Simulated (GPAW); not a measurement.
The system is BeCr3.

```
CELL_PARAMETERS angstrom
3.51121 0.00000 0.00000
0.00000 3.51121 0.00000
0.00000 0.00000 3.51121
ATOMIC_POSITIONS crystal
Cr 0.50000 0.50000 0.00000
Cr 0.50000 0.00000 0.50000
Cr 0.00000 0.50000 0.50000
Be 0.00000 0.00000 0.00000
```

The cell comes from a database or a generator and needn't be the stable form of this composition.

- Program: GPAW 26.7.0
- Task: relaxation of cell and atoms
- Functional: PBEsol
- Potentials or basis: PAW data sets generated in the run's folder for this functional
- Cutoff: 800 eV
- Basis: pw
- k mesh: 6 × 6 × 6
- Occupations: fermi-dirac, width 0.05 eV
- Spin: collinear spin, ferromagnetic start
- Starting moments: [3.0, 3.0, 3.0, 0.0] μB
- Hubbard terms: Cr d U = 8 eV

At the start: pressure 87.5 GPa; volume 10.82 Å³/atom.

Problem. How do energy, volume and symmetry change on relaxing?

Solution. Over 7 steps the energy falls by 1341.0 meV/atom and the volume is 18.71 Å³/atom (+72.9 %); space group Pm-3m (No. 221, to 0.05 Å); moment 14.65 μB per cell.

Step by step:
```
step  energy change (eV)  largest force (eV/Å)  pressure (GPa)  volume (Å³)
   1              0.0000                0.0000           87.46        43.29
   2             -1.3746                0.0000           67.89        46.12
   3             -3.6778                0.0000           33.33        53.58
   4             -4.8882                0.0000           13.27        62.25
   5             -5.3186                0.0000            3.06        70.83
   6             -5.3614                0.0000            0.48        74.16
   7             -5.3638                0.0000            0.03        74.83
```

Final structure:
```yaml
crystal:
  lattice:
    - [4.21390, 0.00000, 0.00000]
    - [0.00000, 4.21390, 0.00000]
    - [0.00000, 0.00000, 4.21390]
  atoms:
    - { symbol: Cr, position: [0.50000, 0.50000, 0.00000] }
    - { symbol: Cr, position: [0.50000, 0.00000, 0.50000] }
    - { symbol: Cr, position: [0.00000, 0.50000, 0.50000] }
    - { symbol: Be, position: [0.00000, 0.00000, 0.00000] }
```

Caveat: each step starts from the last one's moments, so a moment once lost doesn't come back; the real-space grid changes only in steps as the cell moves; the electronic state changed during the relaxation; the volume moved by over 15 % at a fixed basis, so the end points are rough; the U is typed as a test and isn't derived for this compound.

Run time: the PBEsol+U cell relaxation behind this (4 atoms in its input) took 6 min of wall time on one thread of Arm Neoverse V2. The host was shared with other jobs.
